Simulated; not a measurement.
# SnSe: rattled cells, part 2 of 3

This session takes SnSe and sets out to compute energies and forces of randomly disturbed cells.

DFT PBE+D3(BJ), scalar-relativistic, plane waves, PAW. The steps go on from the part before.

### Step 7. At rms move = 0.097 Å

Contents of input.yaml:

```yaml
crystal:
  lattice:
    - [6.1213533358, 0.1559908194, 0.0431846958]
    - [-0.1559908194, -6.2396612938, -0.010563641]
    - [-0.0431846958, -0.010563641, -5.9021248575]
  atoms:
    - { symbol: Sn, position: [-0.0045251231, 0.0093089724, -0.0089534271] }
    - { symbol: Sn, position: [0.5121500368, 0.4965779557, -0.0052767407] }
    - { symbol: Sn, position: [0.5005493813, -0.0073767069, 0.4961798193] }
    - { symbol: Sn, position: [-0.0080108081, 0.4814789615, 0.5135680655] }
    - { symbol: Se, position: [0.5037579487, -0.0032264655, 0.0013912531] }
    - { symbol: Se, position: [-0.0125094956, 0.5006678333, -0.00061439] }
    - { symbol: Se, position: [-0.0033571783, 0.0262897909, 0.5029903732] }
    - { symbol: Se, position: [0.5119452384, 0.4962796587, 0.5007150467] }
basis:
  ecutwfc: 420
kpoints:
  mp_grid: { grid: [6, 6, 6] }
hamiltonian:
  xc: pbe
  dispersion: d3bj
scf:
  occupations: { method: gaussian, width: 0.05 }
output:
  forces: true
  stress: true
  eigenvalues: true
  write_density: true
  write_potential: true
  elf: true
  volumetric_format: npy
```

Started as:

```console
dft run input.yaml --threads 2 --pin off --max-ram 5120MiB --backend cpu --events-out ev --progress --plain --runs-dir out
```

The log of the run:

```text
[... 34 lines left out ...]
SCF 1 converged in 9 iterations: F = -45979.204101 eV  dr2 = 1.59e-8
SCF converged after 9 iterations
Free energy (F): -45979.204101 eV
Harris-Foulkes:  -45979.204101 eV  (|F-HF|=2.01e-9)
Internal energy: -45979.203725 eV  (E = F + TS)
E sigma→0 (E₀):  -45979.203913 eV
Entropy (-TS):   -0.000376 eV (-0.047 meV/atom)
Fermi energy:    8.797538 eV
--- Per-component energies (eV) ---
  E_band       = -1953.518435
  E_kinetic    = 1211.155356
  E_local      = -13593.843729  (includes V_loc(G=0)·N_el)
  E_nonlocal   = -2514.335167
  E_hartree    = 7121.517836
  E_xc         = -1949.535219
  E_vxc        = -778.134940  (∫ρ·V_xc dr)
  E_paw        = -24175.623562  (= ΣΔE_a)
  E_vpaw       = -521.395791  (= ΣTr[D̂ρ^β])
  E_aug_tail   = -0.002370  (compensation charges beyond the density's cutoff)
  E_ewald      = -12075.802261
  E_disp       = -2.734609  (pairwise vdW)
  E_smearing   = -0.000376  (= −TS)
  E_closure    = 0.000000  (closes the sum)
  Σ components = -45979.204101   (vs F -45979.204101, Δ=0.00e0)
--- Forces (eV/Å), atoms counted from 1 ---
  atom   1  Sn    -0.03660680     0.03868946    -0.07763366
  atom   2  Sn     0.00186837     0.01957996    -0.05548026
  atom   3  Sn     0.06546279    -0.01987853    -0.00075104
  atom   4  Sn     0.02144847    -0.09496864     0.14281882
  atom   5  Se     0.01929219    -0.00953699     0.03295617
  atom   6  Se     0.03201447    -0.02210564    -0.07839015
  atom   7  Se    -0.09042277     0.09316861     0.01143245
  atom   8  Se    -0.01305793    -0.00495990     0.02504674
  max |Σ_I F_I| component: 1.17e-5 eV/Å
--- Stress (GPa, compression-positive) ---
       -2.713647      -0.681193      -0.259516
       -0.681193      -4.153537      -0.031017
       -0.259516      -0.031017       1.596032
  P = ⅓ Tr σ = -1.7571 GPa (-17.571 kbar)
--- Band table (eV; the first three rows and the last of 112) ---
  k-point 0: bands = ["-39.0303", "-39.0289", "-39.0242", "-39.0197", "-39.0189", "-38.9743", "-38.9731", "-38.9665", "-38.9633", "-38.9617", "-38.9562", "-38.9552", "-38.9495", "-38.9445", "-38.9436", "-38.9416", "-38.9401", "-38.9332", "-38.9300", "-38.9283", "-13.0562", "-13.0501", "-13.0456", "-13.0358", "-13.0342", "-13.0320", "-13.0312", "-13.0211", "-13.0192", "-13.0071", "-12.9777", "-12.9686", "-12.9620", "-12.9593", "-12.9483", "-12.9093", "-12.8997", "-12.8965", "-12.8867", "-12.8844", "-5.0930", "-4.0480", "-3.9786", "-3.8534", "2.4705", "2.5265", "2.6518", "3.2468", "3.3580", "3.4501", "3.6208", "4.8331", "4.8513", "4.9646", "5.3492", "5.4117", "5.4822", "6.2087", "6.4957", "6.8863", "11.5237", "11.7421", "11.8342", "12.3569", "12.8044", "13.1328", "13.3955", "13.4321", "13.5050", "13.7764", "14.0427", "14.1946"]
  k-point 1: bands = ["-39.0303", "-39.0289", "-39.0242", "-39.0197", "-39.0188", "-38.9743", "-38.9731", "-38.9665", "-38.9633", "-38.9617", "-38.9562", "-38.9552", "-38.9495", "-38.9445", "-38.9436", "-38.9416", "-38.9401", "-38.9332", "-38.9300", "-38.9283", "-13.0554", "-13.0494", "-13.0443", "-13.0357", "-13.0335", "-13.0321", "-13.0305", "-13.0211", "-13.0197", "-13.0083", "-12.9777", "-12.9686", "-12.9611", "-12.9596", "-12.9480", "-12.9096", "-12.8996", "-12.8964", "-12.8870", "-12.8848", "-5.0263", "-4.0462", "-3.9855", "-3.9279", "2.0692", "2.2108", "2.2937", "3.0520", "3.4867", "3.5758", "4.1451", "4.9200", "5.1872", "5.2577", "5.4078", "5.5461", "5.7154", "6.3404", "6.7644", "6.8427", "11.5943", "11.9294", "12.0905", "12.2373", "12.3695", "12.7179", "13.1984", "13.3226", "13.3992", "13.5081", "13.5869", "13.6531"]
  k-point 2: bands = ["-39.0303", "-39.0289", "-39.0242", "-39.0197", "-39.0188", "-38.9743", "-38.9731", "-38.9665", "-38.9633", "-38.9617", "-38.9562", "-38.9552", "-38.9495", "-38.9445", "-38.9436", "-38.9416", "-38.9401", "-38.9332", "-38.9300", "-38.9283", "-13.0539", "-13.0488", "-13.0406", "-13.0351", "-13.0325", "-13.0322", "-13.0284", "-13.0213", "-13.0211", "-13.0109", "-12.9776", "-12.9685", "-12.9604", "-12.9590", "-12.9472", "-12.9103", "-12.8995", "-12.8963", "-12.8878", "-12.8855", "-4.8357", "-4.2279", "-3.9952", "-3.9528", "1.7534", "1.8034", "1.8454", "2.4368", "3.7663", "3.8290", "4.7274", "4.7859", "5.1628", "5.5711", "5.7436", "5.9829", "6.4181", "6.9556", "7.0750", "7.9009", "10.4951", "11.4696", "11.5524", "11.8284", "12.2910", "12.4102", "12.4973", "12.6343", "12.7539", "12.8359", "13.1302", "13.5308"]
  k-point 111: bands = ["-39.0303", "-39.0289", "-39.0242", "-39.0197", "-39.0188", "-38.9743", "-38.9731", "-38.9665", "-38.9633", "-38.9617", "-38.9562", "-38.9552", "-38.9495", "-38.9445", "-38.9436", "-38.9416", "-38.9401", "-38.9332", "-38.9300", "-38.9283", "-13.0517", "-13.0488", "-13.0396", "-13.0341", "-13.0334", "-13.0305", "-13.0244", "-13.0215", "-13.0211", "-13.0115", "-12.9767", "-12.9691", "-12.9604", "-12.9568", "-12.9480", "-12.9076", "-12.8991", "-12.8960", "-12.8879", "-12.8855", "-4.3063", "-4.2289", "-4.1758", "-4.1546", "0.6063", "0.6711", "0.7795", "0.8399", "6.4491", "6.5581", "6.6449", "6.7077", "6.7215", "6.7765", "6.8166", "6.8470", "8.3793", "8.4867", "8.5896", "8.7847", "9.0439", "9.1561", "9.1773", "9.3325", "9.6364", "9.7855", "10.0038", "10.0256", "10.0749", "10.1319", "10.1771", "10.2559"]
```

It took 3.3 min on 2 threads of AMD EPYC (Zen 3), shared host; peak memory 1.4 GiB.

Density in a lattice plane of the grid's cell (edges 6.12 and 5.90 Å, at 0.009 of the third edge), which holds Sn and Se.

Values in e/Å³, 12 rows by 12 columns:
```
 6.71  2.16  0.30  0.15  0.36  1.49  6.15  1.74  0.40  0.18  0.37  2.74
 0.67  0.37  0.13  0.08  0.16  0.39  0.57  0.40  0.17  0.09  0.15  0.42
 0.29  0.20  0.09  0.05  0.08  0.17  0.24  0.18  0.09  0.06  0.10  0.21
 0.63  0.42  0.17  0.08  0.12  0.30  0.48  0.32  0.13  0.09  0.18  0.44
 7.34  1.70  0.36  0.15  0.30  1.71  4.67  1.90  0.32  0.17  0.41  2.00
37.73  5.06  0.49  0.20  0.49  4.58 14.44  4.92  0.52  0.22  0.57  6.91
 5.88  1.43  0.34  0.15  0.33  2.07  5.57  2.10  0.33  0.17  0.40  1.82
 0.55  0.36  0.14  0.08  0.14  0.36  0.57  0.35  0.13  0.09  0.17  0.40
 0.23  0.16  0.08  0.05  0.09  0.19  0.26  0.20  0.10  0.06  0.09  0.17
 0.45  0.29  0.12  0.08  0.15  0.40  0.60  0.44  0.18  0.09  0.12  0.29
 4.47  1.62  0.28  0.14  0.35  1.49  6.76  1.96  0.42  0.17  0.31  1.84
15.58  4.55  0.45  0.19  0.49  4.56 36.96  6.37  0.58  0.23  0.54  5.64
```
Columns run along the first of these edges and rows up along the second, over one cell in 12 and 12 even steps from the bottom left corner. Atoms in the plane (fractional): Sn at (1.00, 0.99), Sn at (0.50, 0.50), Se at (0.50, 0.00), Se at (1.00, 0.50).

ELF in the same plane.

Ten even steps from ' ' (0.00) to '@' (0.80):
```
    ::====--==##@@@@@@**==++%%@@@@##==--==--..  
..::--==------**%%@@@@@@%%@@@@@@%%**------==--..
--====----::::==**%%@@@@@@@@@@%%##==::::----==--
--------::......--**##%%%%%%##**==::....::------
++++==--::..  ....--====++====--::..  ..::--==++
%%%%##**==::....::--------------::....::==**##%%
@@@@@@%%##==::::--============----::::==##%%@@@@
%%@@@@@@%%**----======--::::====------**%%@@@@@@
==++%%@@@@##==--====::      ::==----==##@@@@%%++
..==%%@@@@##==--==--..      ..------++##@@@@##--
==**@@@@@@**==--====::      ::------==##@@@@%%++
@@@@@@@@%%++----====--::..::--==------**%%@@@@@@
@@@@@@%%**--::::--============----::::==##%%@@@@
%%####++--......::--------------::....::==**##%%
====--::..    ..::--==++++++==--::..  ....--====
--------::......--++##%%%%%%##**==::....::------
========--::::--**%%@@@@@@@@@@%%##==::::----====
::--======----++%%@@@@@@%%@@@@@@%%**==----====--
    ::====--==**@@@@%%**==++%%@@@@##==--====::  
    ..====--==##@@@@%%--..--##@@@@%%++--==--..  
```
Columns run along the first of these edges and rows up along the second, over one cell in 24 and 20 even steps from the bottom left corner. Atoms in the plane (fractional): Sn at (1.00, 0.99), Sn at (0.50, 0.50), Se at (0.50, 0.00), Se at (1.00, 0.50).

Both are smooth fields of the valence electrons: close to the nuclei they are not physical.

Outside the cores ELF peaks at 0.81 in the shell around Se, 0.9 Å from Se.

### Step 8. Variant: ecutwfc 44.1 Ry

Changes to input.yaml since step 7:

```diff
@@ -15,3 +15,3 @@
 basis:
-  ecutwfc: 420
+  ecutwfc: "44.1 Ry"
 kpoints:
@@ -25,7 +25,3 @@
   forces: true
+  eigenvalues: true
   stress: true
-  eigenvalues: true
-  write_density: true
-  write_potential: true
-  elf: true
-  volumetric_format: npy
```

Started as:

```console
dft run input.yaml --threads 2 --pin off --max-ram 5120MiB --backend cpu --events-out ev --progress --plain --runs-dir out
```

The log of the run:

```text
Warning: RAYON_NUM_THREADS=2 ignored (pool sized by the plan → 2); use --threads N
Engine: dft, x86_64-unknown-linux-gnu
[... 4 set-up lines as earlier in the session ...]
  parameter kappa = 0.804
  parameter beta = 0.06672455060314922
  exchange = pbe_x(kappa = kappa, mu = beta*pi^2/3)
  correlation = pbe_c(beta = beta)
Crystal: 8 atoms, lattice volume = 225.277 Å³
Basis set: ecut = 600.0110667240353 eV, 7513 PW (Γ), exchange–correlation on 100×100×96 points (8 copies of the dense FFT grid, shifted against one another)
Bands: 72, of which v1, the nominal top of the filled ones, is band 60 counted from 1 (59 counted from 0)
Symmetry: 1 space group operations
Space group: P1 (ITA 1), of the structure as read, at distance tolerance 6.1e-5 Å
k-points: 112 of 216 (time reversal used)
Non-local potential: Sn, projectors of the file, l = 0: 2, l = 1: 2, l = 2: 2, l = 3: 2
Non-local potential: Se, projectors of the file, l = 0: 2, l = 1: 2, l = 2: 3, l = 3: 1
PAW form: soft (Blöchl's): semilocal exchange-correlation on the pseudo side does not see the compensation charge
PAW one-centre angular grid: Sn, 590 points (default); XC on 64 Gauss nodes
PAW one-centre angular grid: Se, 590 points (default); XC on 64 Gauss nodes
Initial density: superposition of atomic densities (neutral atoms: chi_scale 0, normalization atom), corrected by the library's trained network
Initial wavefunctions: pseudopotential atomic-orbital guess
Functional: x = pbe(κ = 0.804, μ = 0.2195149727645171), c = pbe(β = 0.06672455060314922)
SCF iter   1: F=—  HF=-45979.212815 eV  |F-HF|=—  |Δ(HF+E_count)|=         —  Δρ=9.72e-4  dr2=4.21e-3  ethr=1.77e-3  ⟨swp⟩=6.9  Hψ=30593  notcnv=0  defer=18
preconditioner: auto → Kerker (q_TF=auto, 2.456 Å⁻¹)  [metal: Δε(μ)=0.045 eV  Ē_g=16.530 eV  σ=0.050 eV  W_gap=0.46  n_scr=58 (ndim 8)  ℏωp=22.1 eV  f_vac=0.021  D(μ)=0.27/eV (n_scr^D=0)]
SCF iter   2: F=—  HF=-45979.209959 eV  |F-HF|=—  |Δ(HF+E_count)|=   2.86e-3  Δρ=7.45e-4  dr2=2.51e-3  ethr=3.51e-6  ⟨swp⟩=2.0  Hψ=16113  notcnv=0  defer=112
SCF iter   3: F=—  HF=-45979.209764 eV  |F-HF|=—  |Δ(HF+E_count)|=   1.95e-4  Δρ=3.12e-4  dr2=7.76e-4  ethr=2.10e-6  ⟨swp⟩=3.0  Hψ=14392  notcnv=0  defer=112
SCF iter   4: F=—  HF=-45979.209652 eV  |F-HF|=—  |Δ(HF+E_count)|=   1.12e-4  Δρ=2.54e-4  dr2=1.95e-4  ethr=6.47e-7  ⟨swp⟩=2.0  Hψ=9134  notcnv=0  defer=112
SCF iter   5: F=—  HF=-45979.209618 eV  |F-HF|=—  |Δ(HF+E_count)|=   3.49e-5  Δρ=6.35e-5  dr2=3.20e-5  ethr=1.63e-7  ⟨swp⟩=2.0  Hψ=14094  notcnv=0  defer=112
SCF iter   6: F=—  HF=-45979.209529 eV  |F-HF|=—  |Δ(HF+E_count)|=   8.89e-5  Δρ=3.17e-5  dr2=5.74e-6  ethr=2.67e-8  ⟨swp⟩=2.0  Hψ=14095  notcnv=0  defer=112
SCF iter   7: F=—  HF=-45979.209528 eV  |F-HF|=—  |Δ(HF+E_count)|=   1.37e-7  Δρ=1.25e-5  dr2=5.54e-7  ethr=4.78e-9  ⟨swp⟩=2.0  Hψ=14101  notcnv=0  defer=112
SCF iter   8: F=-45979.209529 eV  HF=-45979.209529 eV  |F-HF|=5.87e-8  |Δ(HF+E_count)|=   1.51e-7  Δρ=4.82e-6  dr2=9.51e-8  ethr=8.33e-11  ⟨swp⟩=8.5  Hψ=40794  notcnv=0
SCF 1 converged in 8 iterations: F = -45979.209529 eV  dr2 = 9.51e-8
SCF converged after 8 iterations
Free energy (F): -45979.209529 eV
Harris-Foulkes:  -45979.209529 eV  (|F-HF|=5.87e-8)
Internal energy: -45979.209153 eV  (E = F + TS)
E sigma→0 (E₀):  -45979.209341 eV
Entropy (-TS):   -0.000376 eV (-0.047 meV/atom)
Fermi energy:    8.797312 eV
--- Per-component energies (eV) ---
  E_band       = -1953.692652
  E_kinetic    = 1211.232516
  E_local      = -13593.951983  (includes V_loc(G=0)·N_el)
  E_nonlocal   = -2514.203980
  E_hartree    = 7121.604049
  E_xc         = -1949.550301
  E_vxc        = -778.146965  (∫ρ·V_xc dr)
  E_paw        = -24175.802061  (= ΣΔE_a)
  E_vpaw       = -521.830283  (= ΣTr[D̂ρ^β])
  E_aug_tail   = -0.000523  (compensation charges beyond the density's cutoff)
  E_ewald      = -12075.802261
  E_disp       = -2.734609  (pairwise vdW)
  E_smearing   = -0.000376  (= −TS)
  E_closure    = -0.000000  (closes the sum)
  Σ components = -45979.209529   (vs F -45979.209529, Δ=0.00e0)
--- Forces (eV/Å), atoms counted from 1 ---
  atom   1  Sn    -0.03675237     0.03855446    -0.07737659
  atom   2  Sn     0.00224766     0.01959417    -0.05535937
  atom   3  Sn     0.06556784    -0.01989410    -0.00065520
  atom   4  Sn     0.02117993    -0.09442596     0.14254595
  atom   5  Se     0.01943522    -0.00953866     0.03287451
  atom   6  Se     0.03163890    -0.02197359    -0.07809888
  atom   7  Se    -0.09054157     0.09260365     0.01116857
  atom   8  Se    -0.01276992    -0.00495028     0.02490680
  max |Σ_I F_I| component: 3.03e-5 eV/Å
--- Stress (GPa, compression-positive) ---
       -2.719404      -0.681359      -0.259577
       -0.681359      -4.158973      -0.031024
       -0.259577      -0.031024       1.589013
  P = ⅓ Tr σ = -1.7631 GPa (-17.631 kbar)
--- Band table (eV; the first three rows and the last of 112) ---
  k-point 0: bands = ["-39.0332", "-39.0318", "-39.0270", "-39.0226", "-39.0217", "-38.9779", "-38.9766", "-38.9700", "-38.9668", "-38.9652", "-38.9600", "-38.9589", "-38.9532", "-38.9483", "-38.9473", "-38.9454", "-38.9439", "-38.9369", "-38.9337", "-38.9321", "-13.0570", "-13.0509", "-13.0464", "-13.0366", "-13.0350", "-13.0328", "-13.0320", "-13.0218", "-13.0200", "-13.0079", "-12.9785", "-12.9694", "-12.9627", "-12.9601", "-12.9491", "-12.9099", "-12.9003", "-12.8971", "-12.8873", "-12.8851", "-5.0931", "-4.0481", "-3.9787", "-3.8535", "2.4706", "2.5266", "2.6519", "3.2467", "3.3579", "3.4500", "3.6207", "4.8329", "4.8511", "4.9644", "5.3490", "5.4114", "5.4819", "6.2084", "6.4954", "6.8859", "11.5233", "11.7417", "11.8339", "12.3567", "12.8042", "13.1325", "13.3952", "13.4319", "13.5047", "13.7761", "14.0423", "14.1943"]
  k-point 1: bands = ["-39.0332", "-39.0318", "-39.0270", "-39.0226", "-39.0217", "-38.9779", "-38.9766", "-38.9700", "-38.9668", "-38.9652", "-38.9600", "-38.9589", "-38.9532", "-38.9483", "-38.9473", "-38.9454", "-38.9439", "-38.9369", "-38.9337", "-38.9321", "-13.0562", "-13.0503", "-13.0450", "-13.0365", "-13.0343", "-13.0329", "-13.0313", "-13.0219", "-13.0205", "-13.0090", "-12.9784", "-12.9694", "-12.9618", "-12.9604", "-12.9487", "-12.9102", "-12.9003", "-12.8971", "-12.8877", "-12.8854", "-5.0263", "-4.0463", "-3.9855", "-3.9281", "2.0692", "2.2108", "2.2937", "3.0520", "3.4866", "3.5756", "4.1450", "4.9198", "5.1870", "5.2574", "5.4076", "5.5459", "5.7152", "6.3401", "6.7641", "6.8424", "11.5940", "11.9290", "12.0901", "12.2370", "12.3692", "12.7176", "13.1981", "13.3223", "13.3989", "13.5078", "13.5866", "13.6528"]
  k-point 2: bands = ["-39.0332", "-39.0318", "-39.0270", "-39.0226", "-39.0217", "-38.9779", "-38.9766", "-38.9700", "-38.9668", "-38.9652", "-38.9600", "-38.9589", "-38.9532", "-38.9483", "-38.9473", "-38.9454", "-38.9439", "-38.9369", "-38.9337", "-38.9321", "-13.0547", "-13.0496", "-13.0414", "-13.0359", "-13.0334", "-13.0330", "-13.0292", "-13.0221", "-13.0219", "-13.0116", "-12.9783", "-12.9693", "-12.9612", "-12.9598", "-12.9480", "-12.9109", "-12.9002", "-12.8969", "-12.8884", "-12.8861", "-4.8358", "-4.2280", "-3.9953", "-3.9529", "1.7534", "1.8034", "1.8454", "2.4368", "3.7662", "3.8288", "4.7272", "4.7858", "5.1626", "5.5709", "5.7434", "5.9826", "6.4178", "6.9554", "7.0748", "7.9007", "10.4950", "11.4694", "11.5523", "11.8280", "12.2906", "12.4100", "12.4968", "12.6338", "12.7534", "12.8355", "13.1298", "13.5304"]
  k-point 111: bands = ["-39.0332", "-39.0318", "-39.0270", "-39.0225", "-39.0217", "-38.9779", "-38.9766", "-38.9700", "-38.9668", "-38.9652", "-38.9600", "-38.9589", "-38.9532", "-38.9483", "-38.9473", "-38.9453", "-38.9439", "-38.9369", "-38.9337", "-38.9321", "-13.0525", "-13.0496", "-13.0404", "-13.0349", "-13.0342", "-13.0313", "-13.0252", "-13.0223", "-13.0218", "-13.0123", "-12.9774", "-12.9699", "-12.9612", "-12.9576", "-12.9488", "-12.9082", "-12.8998", "-12.8966", "-12.8885", "-12.8862", "-4.3063", "-4.2291", "-4.1759", "-4.1548", "0.6063", "0.6711", "0.7795", "0.8399", "6.4489", "6.5579", "6.6447", "6.7075", "6.7213", "6.7762", "6.8164", "6.8468", "8.3791", "8.4865", "8.5894", "8.7844", "9.0438", "9.1561", "9.1772", "9.3324", "9.6362", "9.7852", "10.0036", "10.0254", "10.0747", "10.1317", "10.1769", "10.2556"]
```

Wall time 3.8 min (2 threads of AMD EPYC (Zen 3), shared host); peak memory 2 GiB.

| run | ending | energy change | pressure (GPa) | gap (eV) | force (eV/Å) | cycles | time |
| --- | --- | --- | --- | --- | --- | --- | --- |
| step 7 | converged | 0 | -1.8 | 0.04 | 0.17 | 9 | 3.3 min |
| variant | converged | -0.7 meV/atom | -1.8 | 0.04 | 0.17 | 8 | 3.8 min |

Changing the cutoff moves the energy by -0.7 meV/atom. More plane waves (600.011 against 420 eV) lower the energy, so the reference carries about that much basis error.

(Continued in part 3 of 3.)
